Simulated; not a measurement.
# Rb3LuBe2: what a guessed cell relaxes into

Aim: relax a trial structure of Rb3LuBe2 and see where it ends.

Method: DFT PBE, scalar-relativistic, plane waves, PAW.

1 further run of the same task is left out (it didn't finish).

## (1) Starting point

Symmetry: P6mm, No. 183, hexagonal system. The conventional cell has a = 6.414 Å, b = 6.414 Å, c = 4.737 Å, α = 90.00°, β = 90.00°, γ = 120.00°. Rb (site symmetry 2mm) has 4 Be at 3.00 to 3.01 Å and 4 Rb at 3.21 Å and 2 Lu at 3.34 Å as nearest neighbours. Around Lu (site symmetry 6mm) lie 6 Rb at 3.34 Å. Be (site symmetry 3m) is surrounded by 6 Rb at 3.00 to 3.01 Å.

As a file:

```
CELL_PARAMETERS angstrom
6.41407 0.00000 0.00000
-3.20704 5.55475 0.00000
0.00000 0.00000 4.73732
ATOMIC_POSITIONS crystal
Rb 0.00000 0.50000 0.99502
Rb 0.50000 0.00000 0.99502
Rb 0.50000 0.50000 0.99502
Lu 0.00000 0.00000 0.19263
Be 0.66667 0.33333 0.49615
Be 0.33333 0.66667 0.49615
```

A structure generator made this guess: species swapped into a database cell of NaSn2Pd3 (P6mm, No. 183), with Lu on the Na sites, Be on the Sn sites and Rb on the Pd sites. Its size is a rough estimate.

## (2) The guess as it stands, on a coarse mesh

Input file input.yaml:

```yaml
crystal:
  lattice:
    - [6.41407449, 0.0, 0.0]
    - [-3.20703724, 5.55475145, 0.0]
    - [0.0, 0.0, 4.73731746]
  atoms:
    - { symbol: Rb, position: [0.0, 0.5, 0.99502307] }
    - { symbol: Rb, position: [0.5, 0.0, 0.99502307] }
    - { symbol: Rb, position: [0.5, 0.5, 0.99502307] }
    - { symbol: Lu, position: [0.0, 0.0, 0.19263026] }
    - { symbol: Be, position: [0.66666667, 0.33333333, 0.49614772] }
    - { symbol: Be, position: [0.33333333, 0.66666667, 0.49614772] }
basis:
  ecutwfc: 420
kpoints:
  mp_grid: { grid: [3, 3, 4] }
hamiltonian:
  xc: pbe
scf:
  occupations: { method: gaussian, width: 0.1 }
  lower_state_search: "off"
output:
  forces: true
  stress: true
  eigenvalues: true
```

Command:

```console
> dft run input.yaml --threads 1 --pin off --max-ram 2560MiB --backend cpu --events-out ev --progress --plain --runs-dir out
```

The program printed, cut to the lines that bear on the results:

```text
[...]
SCF converged after 9 iterations
Free energy (F): -24708.872819 eV
[...]
E sigma→0 (E₀):  -24708.854854 eV
Entropy (-TS):   -0.035931 eV (-5.988 meV/atom)
Fermi energy:    7.613824 eV
[...]
--- Forces (eV/Å), atoms counted from 1 ---
  atom   1  Rb    -0.00000000    -0.00000000    -0.53475411
  atom   2  Rb    -0.00000000     0.00000000    -0.53475411
  atom   3  Rb    -0.00000000     0.00000000    -0.53475411
  atom   4  Lu     0.00000000     0.00000000     2.00622611
  atom   5  Be    -0.00000000     0.00000000    -0.20098024
  atom   6  Be    -0.00000000    -0.00000000    -0.20098024
[...]
--- Stress (GPa, compression-positive) ---
        9.024148       0.000000       0.000000
        0.000000       9.024148       0.000000
        0.000000       0.000000       6.102979
  P = ⅓ Tr σ = 8.0504 GPa (80.504 kbar)
--- Band table (eV; the first three rows and the last of 9) ---
[...]
```

Wall time 6 s (1 thread of Intel Xeon 6975P-C (Granite Rapids), shared host); peak memory 0.43 GiB.

Read-out: pressure 8.1 GPa, largest force 2.01 eV/Å, gap on this mesh none (metal). A guess like this is first relaxed loosely on the coarse mesh.

## (3) Coarse relaxation

Edit input.yaml of step 2 so:

```diff
@@ -25 +25,6 @@
   eigenvalues: true
+relax:
+  adjacent_minimum: "off"
+  f_tol: 0.04
+  max_steps: 70
+  cell: { stress_tol: 0.4 }
```

Command:

```console
> dft run input.yaml --threads 1 --pin off --max-ram 2560MiB --backend cpu --events-out ev --progress --plain --runs-dir out
```

The program printed:

```text
Warning: RAYON_NUM_THREADS=1 ignored (pool sized by the plan → 1); use --threads N
Engine: dft, x86_64-unknown-linux-gnu
Pseudopotentials: kind: paw
Pseudopotential: Rb, paw, valence charge 9, recommended cutoff 420 eV (normal), Rb.paw
Pseudopotential: Lu, paw, valence charge 25, recommended cutoff 420 eV (normal), Lu.paw
Pseudopotential: Be, paw, valence charge 2, recommended cutoff 420 eV (normal), Be.paw
Functional definition: PBE
  parameter kappa = 0.804
  parameter beta = 0.06672455060314922
  exchange = pbe_x(kappa = kappa, mu = beta*pi^2/3)
  correlation = pbe_c(beta = beta)
Crystal: 6 atoms, lattice volume = 168.784 Å³
Basis set: ecut = 420 eV, 3291 PW (Γ), exchange–correlation on 90×90×64 points (8 copies of the dense FFT grid, shifted against one another)
Bands: 34, of which v1, the nominal top of the filled ones, is band 28 counted from 1 (27 counted from 0)
Symmetry: 12 space group operations
Space group: P6mm (ITA 183), of the structure as read, at distance tolerance 5.5e-5 Å
k-points: 9 of 36 (time reversal used)
Non-local potential: Rb, projectors of the file, l = 0: 3, l = 1: 2, l = 2: 2
Non-local potential: Lu, projectors of the file, l = 0: 3, l = 1: 2, l = 2: 2, l = 3: 3
Non-local potential: Be, projectors of the file, l = 0: 2, l = 1: 2, l = 2: 1
PAW form: soft (Blöchl's): semilocal exchange-correlation on the pseudo side does not see the compensation charge
PAW one-centre angular grid: Rb, 110 points (default); XC on 64 Gauss nodes
PAW one-centre angular grid: Lu, 590 points (default); XC on 64 Gauss nodes
PAW one-centre angular grid: Be, 110 points (default); XC on 64 Gauss nodes
Initial density: superposition of atomic densities (neutral atoms: chi_scale 0, normalization atom), corrected by the library's trained network
Initial wavefunctions: pseudopotential atomic-orbital guess
Functional: x = pbe(κ = 0.804, μ = 0.2195149727645171), c = pbe(β = 0.06672455060314922)
SCF iter   1: F=—  HF=-24708.898994 eV  |F-HF|=—  |Δ(HF+E_count)|=         —  Δρ=4.87e-3  dr2=1.96e-1  ethr=1.77e-3  ⟨swp⟩=7.9  Hψ=1418  notcnv=0
preconditioner: auto → Kerker (q_TF=auto, 2.270 Å⁻¹)  [metal: Δε(μ)=0.087 eV  Ē_g=8.815 eV  σ=0.100 eV  W_gap=0.46  n_scr=32 (ndim 8)  ℏωp=18.5 eV  f_vac=0.000  D(μ)=5.86/eV (n_scr^D=44)]
SCF iter   2: F=—  HF=-24708.877634 eV  |F-HF|=—  |Δ(HF+E_count)|=   2.14e-2  Δρ=2.50e-3  dr2=3.66e-2  ethr=3.49e-4  ⟨swp⟩=1.7  Hψ=393  notcnv=0  defer=2
SCF iter   3: F=—  HF=-24708.874648 eV  |F-HF|=—  |Δ(HF+E_count)|=   2.99e-3  Δρ=1.17e-3  dr2=3.82e-3  ethr=6.53e-5  ⟨swp⟩=2.0  Hψ=407  notcnv=0  defer=2
SCF iter   4: F=—  HF=-24708.873423 eV  |F-HF|=—  |Δ(HF+E_count)|=   1.23e-3  Δρ=1.01e-3  dr2=2.47e-3  ethr=6.82e-6  ⟨swp⟩=2.6  Hψ=568  notcnv=0  defer=3
SCF iter   5: F=—  HF=-24708.872863 eV  |F-HF|=—  |Δ(HF+E_count)|=   5.60e-4  Δρ=3.81e-4  dr2=4.69e-4  ethr=4.41e-6  ⟨swp⟩=2.0  Hψ=441  notcnv=0  defer=3
SCF iter   6: F=—  HF=-24708.872761 eV  |F-HF|=—  |Δ(HF+E_count)|=   1.02e-4  Δρ=1.15e-4  dr2=5.15e-5  ethr=8.37e-7  ⟨swp⟩=2.0  Hψ=419  notcnv=0  defer=3
SCF iter   7: F=—  HF=-24708.872819 eV  |F-HF|=—  |Δ(HF+E_count)|=   5.78e-5  Δρ=2.34e-5  dr2=1.71e-6  ethr=9.20e-8  ⟨swp⟩=2.2  Hψ=577  notcnv=0  defer=3
SCF iter   8: F=—  HF=-24708.872819 eV  |F-HF|=—  |Δ(HF+E_count)|=   3.38e-7  Δρ=7.74e-6  dr2=2.00e-7  ethr=3.04e-9  ⟨swp⟩=2.0  Hψ=550  notcnv=0  defer=3
SCF iter   9: F=-24708.872819 eV  HF=-24708.872819 eV  |F-HF|=5.31e-10  |Δ(HF+E_count)|=   7.32e-9  Δρ=1.71e-6  dr2=8.20e-9  ethr=1.79e-10  ⟨swp⟩=9.9  Hψ=1629  notcnv=0
SCF 1 converged in 9 iterations: F = -24708.872819 eV  dr2 = 8.20e-9
relax step   1: F+E_penalty+E_count = -24708.87281937 eV  Δ(F+E_penalty+E_count) = +0.000e0 eV  max|allowed force component| = 2.006e0 eV/Å  Δτ_max = 0.0000 Å  P = +8.050 GPa  Ω = 168.784 Å³  (9 SCF iters, dr2 threshold 1.00e-7 eV, accepted)
Crystal: 6 atoms, lattice volume = 181.452 Å³
Basis set: ecut = 420 eV, 3521 PW (Γ), exchange–correlation on 90×90×64 points (8 copies of the dense FFT grid, shifted against one another)
Initial density: handed on by an earlier stage of this run
Initial wavefunctions: those handed on with the density
iter 1 solved again at ethr=4.04e-4 eV; its pass at ethr=3.10e-3 eV (dr2=2.26e-1 eV) is discarded
SCF iter   1: F=—  HF=-24709.963290 eV  |F-HF|=—  |Δ(HF+E_count)|=         —  Δρ=9.93e-3  dr2=2.28e-1  ethr=4.04e-4  ⟨swp⟩=1.9  Hψ=2166  notcnv=0
preconditioner: auto → Kerker (q_TF=auto, 2.243 Å⁻¹)  [metal: Δε(μ)=0.060 eV  Ē_g=8.832 eV  σ=0.100 eV  W_gap=0.33  n_scr=32 (ndim 8)  ℏωp=17.9 eV  f_vac=0.000  D(μ)=7.84/eV (n_scr^D=58)]
SCF iter   2: F=—  HF=-24709.920663 eV  |F-HF|=—  |Δ(HF+E_count)|=   4.26e-2  Δρ=3.49e-3  dr2=3.97e-2  ethr=4.04e-4  ⟨swp⟩=3.1  Hψ=645  notcnv=0
SCF iter   3: F=—  HF=-24709.916454 eV  |F-HF|=—  |Δ(HF+E_count)|=   4.21e-3  Δρ=1.88e-3  dr2=6.26e-3  ethr=7.09e-5  ⟨swp⟩=3.0  Hψ=653  notcnv=0
SCF iter   4: F=—  HF=-24709.917854 eV  |F-HF|=—  |Δ(HF+E_count)|=   1.40e-3  Δρ=9.85e-4  dr2=2.83e-3  ethr=1.12e-5  ⟨swp⟩=3.0  Hψ=856  notcnv=0  defer=2
SCF iter   5: F=—  HF=-24709.916214 eV  |F-HF|=—  |Δ(HF+E_count)|=   1.64e-3  Δρ=4.91e-4  dr2=4.51e-4  ethr=5.05e-6  ⟨swp⟩=3.0  Hψ=684  notcnv=0  defer=2
SCF iter   6: F=—  HF=-24709.916070 eV  |F-HF|=—  |Δ(HF+E_count)|=   1.43e-4  Δρ=2.20e-4  dr2=1.08e-4  ethr=8.05e-7  ⟨swp⟩=3.0  Hψ=664  notcnv=0  defer=2
SCF iter   7: F=—  HF=-24709.916051 eV  |F-HF|=—  |Δ(HF+E_count)|=   1.93e-5  Δρ=5.39e-5  dr2=5.15e-6  ethr=1.93e-7  ⟨swp⟩=2.3  Hψ=586  notcnv=0  defer=2
SCF iter   8: F=-24709.916051 eV  HF=-24709.916051 eV  |F-HF|=7.94e-8  |Δ(HF+E_count)|=   1.19e-7  Δρ=1.25e-5  dr2=4.32e-7  ethr=1.07e-9  ⟨swp⟩=9.9  Hψ=2445  notcnv=0
SCF 2 converged in 8 iterations: F = -24709.916051 eV  dr2 = 4.32e-7
relax step   2: F+E_penalty+E_count = -24709.91605094 eV  Δ(F+E_penalty+E_count) = -1.043e0 eV  max|allowed force component| = 1.949e0 eV/Å  Δτ_max = 0.1981 Å  P = +5.962 GPa  Ω = 181.452 Å³  energy of the carried Pulay correction = -9.290e-4 eV  (8 SCF iters, dr2 threshold 6.00e-7 eV, accepted)
Crystal: 6 atoms, lattice volume = 190.908 Å³
Basis set: ecut = 420 eV, 3725 PW (Γ), exchange–correlation on 90×90×64 points (8 copies of the dense FFT grid, shifted against one another)
iter 1 solved again at ethr=3.68e-4 eV; its pass at ethr=3.10e-3 eV (dr2=2.06e-1 eV) is discarded
SCF iter   1: F=—  HF=-24710.726383 eV  |F-HF|=—  |Δ(HF+E_count)|=         —  Δρ=9.03e-3  dr2=2.09e-1  ethr=3.68e-4  ⟨swp⟩=2.0  Hψ=2215  notcnv=0
preconditioner: auto → Kerker (q_TF=auto, 2.224 Å⁻¹)  [metal: Δε(μ)=0.014 eV  Ē_g=8.759 eV  σ=0.100 eV  W_gap=0.08  n_scr=32 (ndim 8)  ℏωp=17.4 eV  f_vac=0.000  D(μ)=7.45/eV (n_scr^D=58)]
SCF iter   2: F=—  HF=-24710.684882 eV  |F-HF|=—  |Δ(HF+E_count)|=   4.15e-2  Δρ=3.09e-3  dr2=3.64e-2  ethr=3.68e-4  ⟨swp⟩=3.0  Hψ=641  notcnv=0
SCF iter   3: F=—  HF=-24710.680696 eV  |F-HF|=—  |Δ(HF+E_count)|=   4.19e-3  Δρ=1.72e-3  dr2=5.29e-3  ethr=6.50e-5  ⟨swp⟩=3.1  Hψ=839  notcnv=0
SCF iter   4: F=—  HF=-24710.682863 eV  |F-HF|=—  |Δ(HF+E_count)|=   2.17e-3  Δρ=1.04e-3  dr2=2.82e-3  ethr=9.44e-6  ⟨swp⟩=3.0  Hψ=725  notcnv=0
SCF iter   5: F=—  HF=-24710.680647 eV  |F-HF|=—  |Δ(HF+E_count)|=   2.22e-3  Δρ=4.06e-4  dr2=4.53e-4  ethr=5.04e-6  ⟨swp⟩=3.0  Hψ=808  notcnv=0  defer=1
SCF iter   6: F=—  HF=-24710.680408 eV  |F-HF|=—  |Δ(HF+E_count)|=   2.39e-4  Δρ=1.76e-4  dr2=1.06e-4  ethr=8.10e-7  ⟨swp⟩=3.0  Hψ=677  notcnv=0  defer=1
SCF iter   7: F=—  HF=-24710.680421 eV  |F-HF|=—  |Δ(HF+E_count)|=   1.29e-5  Δρ=6.23e-5  dr2=8.21e-6  ethr=1.89e-7  ⟨swp⟩=2.6  Hψ=652  notcnv=0  defer=1
SCF iter   8: F=-24710.680420 eV  HF=-24710.680420 eV  |F-HF|=1.29e-7  |Δ(HF+E_count)|=   8.01e-7  Δρ=1.12e-5  dr2=3.95e-7  ethr=1.07e-9  ⟨swp⟩=9.8  Hψ=2479  notcnv=0
SCF 3 converged in 8 iterations: F = -24710.680420 eV  dr2 = 3.95e-7
relax step   3: F+E_penalty+E_count = -24710.68042024 eV  Δ(F+E_penalty+E_count) = -7.644e-1 eV  max|allowed force component| = 1.817e0 eV/Å  Δτ_max = 0.1953 Å  P = +4.491 GPa  Ω = 190.908 Å³  energy of the carried Pulay correction = -1.580e-3 eV  (8 SCF iters, dr2 threshold 6.00e-7 eV, accepted)
[... from here on, the SCF cycles and remarks between the steps are left out ...]
relax step   4: F+E_penalty+E_count = -24711.28559896 eV  Δ(F+E_penalty+E_count) = -6.052e-1 eV  max|allowed force component| = 1.522e0 eV/Å  Δτ_max = 0.1935 Å  P = +3.333 GPa  Ω = 198.871 Å³  energy of the carried Pulay correction = -2.102e-3 eV  (9 SCF iters, dr2 threshold 6.00e-7 eV, accepted)
relax step   5: F+E_penalty+E_count = -24711.80086391 eV  Δ(F+E_penalty+E_count) = -5.153e-1 eV  max|allowed force component| = 1.202e0 eV/Å  Δτ_max = 0.2000 Å  P = +2.345 GPa  Ω = 203.318 Å³  energy of the carried Pulay correction = -2.385e-3 eV  (9 SCF iters, dr2 threshold 6.00e-7 eV, accepted)
relax step   6: F+E_penalty+E_count = -24712.13104142 eV  Δ(F+E_penalty+E_count) = -3.302e-1 eV  max|allowed force component| = 6.470e-1 eV/Å  Δτ_max = 0.1915 Å  P = +1.612 GPa  Ω = 208.271 Å³  energy of the carried Pulay correction = -2.691e-3 eV  (9 SCF iters, dr2 threshold 6.00e-7 eV, accepted)
relax step   7: F+E_penalty+E_count = -24712.34502831 eV  Δ(F+E_penalty+E_count) = -2.140e-1 eV  max|allowed force component| = 1.154e-1 eV/Å  Δτ_max = 0.1769 Å  P = +0.727 GPa  Ω = 216.438 Å³  energy of the carried Pulay correction = -3.180e-3 eV  (9 SCF iters, dr2 threshold 6.00e-7 eV, accepted)
relax step   8: F+E_penalty+E_count = -24712.40102382 eV  Δ(F+E_penalty+E_count) = -5.600e-2 eV  max|allowed force component| = 3.068e-2 eV/Å  Δτ_max = 0.0292 Å  P = +0.102 GPa  Ω = 223.200 Å³  energy of the carried Pulay correction = -3.569e-3 eV  (8 SCF iters, dr2 threshold 6.00e-7 eV, accepted)
relax step   9: F+E_penalty+E_count = -24712.41533316 eV  Δ(F+E_penalty+E_count) = -1.431e-2 eV  max|allowed force component| = 3.071e-2 eV/Å  Δτ_max = 0.0000 Å  P = +0.176 GPa  Ω = 223.200 Å³  stress off target by 4.31e-1 GPa  SCF on the basis re-selected at this cell (its energy is not comparable with the rows above)  (6 SCF iters)
relax step  10: F+E_penalty+E_count = -24712.41983773 eV  Δ(F+E_penalty+E_count) = -4.505e-3 eV  max|allowed force component| = 7.031e-4 eV/Å  Δτ_max = 0.0109 Å  P = +0.003 GPa  Ω = 225.002 Å³  energy of the carried Pulay correction = -1.142e-4 eV  (7 SCF iters, dr2 threshold 4.65e-7 eV, accepted)
iter 1 solved again at ethr=1.71e-6 eV; its pass at ethr=3.10e-3 eV (dr2=9.57e-4 eV) is discarded
SCF iter   1: F=—  HF=-24712.420077 eV  |F-HF|=—  |Δ(HF+E_count)|=         —  Δρ=2.11e-5  dr2=7.42e-8  ethr=1.71e-6  ⟨swp⟩=3.0  Hψ=2089  notcnv=0
eigensolver tolerance schedule: the retry pair's looser diagonalisation over-reported the residual by 12901.84 of it (diagonalisation noise at an unbounded share of the residual, at the tolerance the schedule requests for it); recorded, not acted on — ethr = c·dr2/N_el stays at c = 1.0e-1
preconditioner: auto → Kerker (q_TF=auto, 2.164 Å⁻¹)  [metal: Δε(μ)=0.032 eV  Ē_g=8.998 eV  σ=0.100 eV  W_gap=0.18  n_scr=28 (ndim 8)  ℏωp=16.0 eV  f_vac=0.000  D(μ)=6.02/eV (n_scr^D=46)]
SCF iter   2: F=—  HF=-24712.419966 eV  |F-HF|=—  |Δ(HF+E_count)|=   1.11e-4  Δρ=1.08e-5  dr2=3.32e-8  ethr=1.32e-10  ⟨swp⟩=3.8  Hψ=901  notcnv=0
SCF iter   3: F=—  HF=-24712.419968 eV  |F-HF|=—  |Δ(HF+E_count)|=   2.01e-6  Δρ=6.82e-6  dr2=1.87e-8  ethr=5.92e-11  ⟨swp⟩=2.0  Hψ=554  notcnv=0
SCF iter   4: F=—  HF=-24712.419969 eV  |F-HF|=—  |Δ(HF+E_count)|=   1.12e-6  Δρ=1.86e-6  dr2=3.92e-9  ethr=3.34e-11  ⟨swp⟩=2.0  Hψ=418  notcnv=0
SCF iter   5: F=-24712.419969 eV  HF=-24712.419969 eV  |F-HF|=1.46e-11  |Δ(HF+E_count)|=   7.23e-8  Δρ=4.14e-7  dr2=9.70e-10  ethr=6.86e-12  ⟨swp⟩=4.3  Hψ=1116  notcnv=0
SCF 11 converged in 5 iterations: F = -24712.419969 eV  dr2 = 9.70e-10
relax step  11: F+E_penalty+E_count = -24712.41996943 eV  Δ(F+E_penalty+E_count) = -1.317e-4 eV  max|allowed force component| = 7.137e-4 eV/Å  Δτ_max = 0.0000 Å  P = +0.003 GPa  Ω = 225.002 Å³  stress off target by 4.29e-3 GPa  SCF on the basis re-selected at this cell (its energy is not comparable with the rows above)  (5 SCF iters)
basis re-selected at this cell: Δ(F+E_penalty+E_count) = -1.317e-4 eV, ΔP = +0.000 GPa vs the last step (what re-selecting the basis moved, of the pressure what is left beyond the Pulay correction that the steps carried, after the strain that the cell walked since its last selection, with what the two solves' SCF thresholds leave and, on support functions, any second-order correction that the steps lacked; it is no measure of the basis error at this ecutwfc). This SCF's stress stands 4.29e-3 GPa from its target on what of the cell is left free (relax.cell.stress_tol is 4.00e-1 GPa) and its largest allowed force component is 7.14e-4 eV/Å (relax.f_tol is 4.00e-2 eV/Å): within both
SCF converged after 5 iterations
Free energy (F): -24712.419969 eV
Harris-Foulkes:  -24712.419969 eV  (|F-HF|=1.46e-11)
Internal energy: -24712.389880 eV  (E = F + TS)
E sigma→0 (E₀):  -24712.404925 eV
Entropy (-TS):   -0.030089 eV (-5.015 meV/atom)
Fermi energy:    5.353942 eV
--- Per-component energies (eV) ---
  E_band       = -509.541078
  E_kinetic    = 1012.601068
  E_local      = -10763.896788  (includes V_loc(G=0)·N_el)
  E_nonlocal   = 1111.080669
  E_hartree    = 4292.634932
  E_xc         = -637.497734
  E_vxc        = -695.001631  (∫ρ·V_xc dr)
  E_paw        = -15347.021131  (= ΣΔE_a)
  E_vpaw       = 240.406614  (= ΣTr[D̂ρ^β])
  E_aug_tail   = 0.000033  (compensation charges beyond the density's cutoff)
  E_ewald      = -4380.290929
  E_smearing   = -0.030089  (= −TS)
  E_closure    = -0.000000  (closes the sum)
  Σ components = -24712.419969   (vs F -24712.419969, Δ=0.00e0)
--- Forces (eV/Å), atoms counted from 1 ---
  atom   1  Rb    -0.00000000    -0.00000000     0.00006722
  atom   2  Rb    -0.00000000     0.00000000     0.00006722
  atom   3  Rb    -0.00000000     0.00000000     0.00006722
  atom   4  Lu    -0.00000000    -0.00000000     0.00071357
  atom   5  Be     0.00000000     0.00000000    -0.00045799
  atom   6  Be    -0.00000000    -0.00000000    -0.00045799
  max |Σ_I F_I| component: 7.51e-7 eV/Å
--- Stress (GPa, compression-positive) ---
        0.002384      -0.000000       0.000000
       -0.000000       0.002384       0.000000
        0.000000       0.000000       0.004291
  P = ⅓ Tr σ = 0.0030 GPa (0.030 kbar)
--- Band table (eV; the first three rows and the last of 9) ---
  k-point 0: bands = ["-53.0565", "-23.6636", "-23.6100", "-23.6100", "-23.4819", "-23.1909", "-23.1909", "-8.8819", "-7.9907", "-7.9907", "-7.4923", "-7.0958", "-7.0958", "-6.8594", "-6.7364", "-6.7364", "-1.7381", "-1.7361", "-1.7361", "-1.7259", "-1.7259", "-1.7014", "-1.7004", "0.9176", "3.9200", "4.3135", "4.6288", "4.6288", "5.2821", "5.9866", "5.9866", "5.9877", "5.9944", "6.2411"]
  k-point 1: bands = ["-53.0565", "-23.6640", "-23.6100", "-23.6100", "-23.4814", "-23.1908", "-23.1908", "-8.8810", "-7.9901", "-7.9901", "-7.5070", "-7.1023", "-7.1023", "-6.8592", "-6.7363", "-6.7363", "-1.7384", "-1.7360", "-1.7360", "-1.7260", "-1.7260", "-1.7014", "-1.7004", "1.2246", "3.8072", "4.1022", "4.7750", "4.8498", "4.8498", "5.8052", "5.8052", "6.2154", "6.2465", "6.2465"]
  k-point 2: bands = ["-53.0565", "-23.6645", "-23.6100", "-23.6100", "-23.4810", "-23.1907", "-23.1907", "-8.8801", "-7.9895", "-7.9895", "-7.5215", "-7.1088", "-7.1088", "-6.8590", "-6.7361", "-6.7361", "-1.7387", "-1.7360", "-1.7360", "-1.7262", "-1.7262", "-1.7015", "-1.7004", "1.6711", "3.5315", "3.6025", "5.1206", "5.1206", "5.3377", "5.4109", "5.6649", "5.6649", "6.2284", "6.2284"]
  k-point 8: bands = ["-53.0565", "-23.6638", "-23.6100", "-23.6100", "-23.3397", "-23.3397", "-23.1914", "-8.1109", "-8.1109", "-7.7411", "-7.3199", "-7.3199", "-7.2303", "-7.2303", "-7.1121", "-7.0558", "-1.7386", "-1.7361", "-1.7361", "-1.7260", "-1.7260", "-1.7010", "-1.7006", "2.7234", "2.7234", "2.9673", "4.9514", "4.9514", "5.3700", "5.7358", "5.7358", "6.2649", "6.6384", "6.6384"]
--- Relaxed structure (9 steps of the walk, 9 accepted, 2 SCFs on fresh bases) ---
  F+E_penalty+E_count = -24712.41996943 eV   max|allowed force component| = 7.137e-4 eV/Å   (the final SCF, on the basis selected at the relaxed cell)
  cell:  # Å, volume = 225.0020 Å³
    - [6.646797092253301, -2.9914915571161203e-9, 2.877244163987442e-16]
    - [-3.3233985435359426, 5.756295137187644, -1.4224737065229843e-16]
    - [2.1250796254644485e-16, 1.3771988979764179e-18, 5.880725515897221]
  atoms:
    - { symbol: Rb, position: [2.5184963853420358e-17, 0.4999999999999999, 0.9450027904339187] }
    - { symbol: Rb, position: [0.49999999999999994, 1.0307004435239771e-26, 0.9450027904339187] }
    - { symbol: Rb, position: [0.5000000000000001, 0.5, 0.9450027904339187] }
    - { symbol: Lu, position: [3.103408093947204e-17, 1.6128115426383858e-26, 0.44494284315956384] }
    - { symbol: Be, position: [0.6666666666666666, 0.3333333333333333, 0.4450218477693405] }
    - { symbol: Be, position: [0.33333333333333337, 0.6666666666666666, 0.4450218477693405] }
```

Run time: 80 s. Hardware: 1 thread of Intel Xeon 6975P-C (Granite Rapids), shared host; peak memory 0.5 GiB.

Step by step:

```
step  E - E(step 1) (eV/cell)  largest force component (eV/Å)  pressure (GPa)  volume (Å³)
   1                   0.0000                          2.0062            8.05       168.78
   2                  -1.0432                          1.9490            5.96       181.45
   3                  -1.8076                          1.8172            4.49       190.91
   4                  -2.4128                          1.5219            3.33       198.87
   5                  -2.9280                          1.2024            2.34       203.32
   6                  -3.2582                          0.6470            1.61       208.27
   7                  -3.4722                          0.1154            0.73       216.44
   8                  -3.5282                          0.0307            0.10       223.20
   9                  -3.5425                          0.0307            0.18       223.20
  10                  -3.5470                          0.0007            0.00       225.00
  11                  -3.5471                          0.0007            0.00       225.00
```

Step 1 is the start. Steps 9, 11 each repeat the geometry before them on a plane-wave basis chosen anew, so the energy can jump there without any move.

|  | before | after | change |
| --- | --- | --- | --- |
| a (Å) | 6.414 | 6.647 | +3.6 % |
| b (Å) | 6.414 | 6.647 | +3.6 % |
| c (Å) | 4.737 | 5.881 | +24.1 % |
| volume (Å³/atom) | 28.13 | 37.50 | +33.3 % |
| shortest distance (Å) | 3.002 | 3.323 | +10.7 % |
| space group (0.01 Å) | P6mm | P6/mmm | changed |

[end of part 1 of 3]
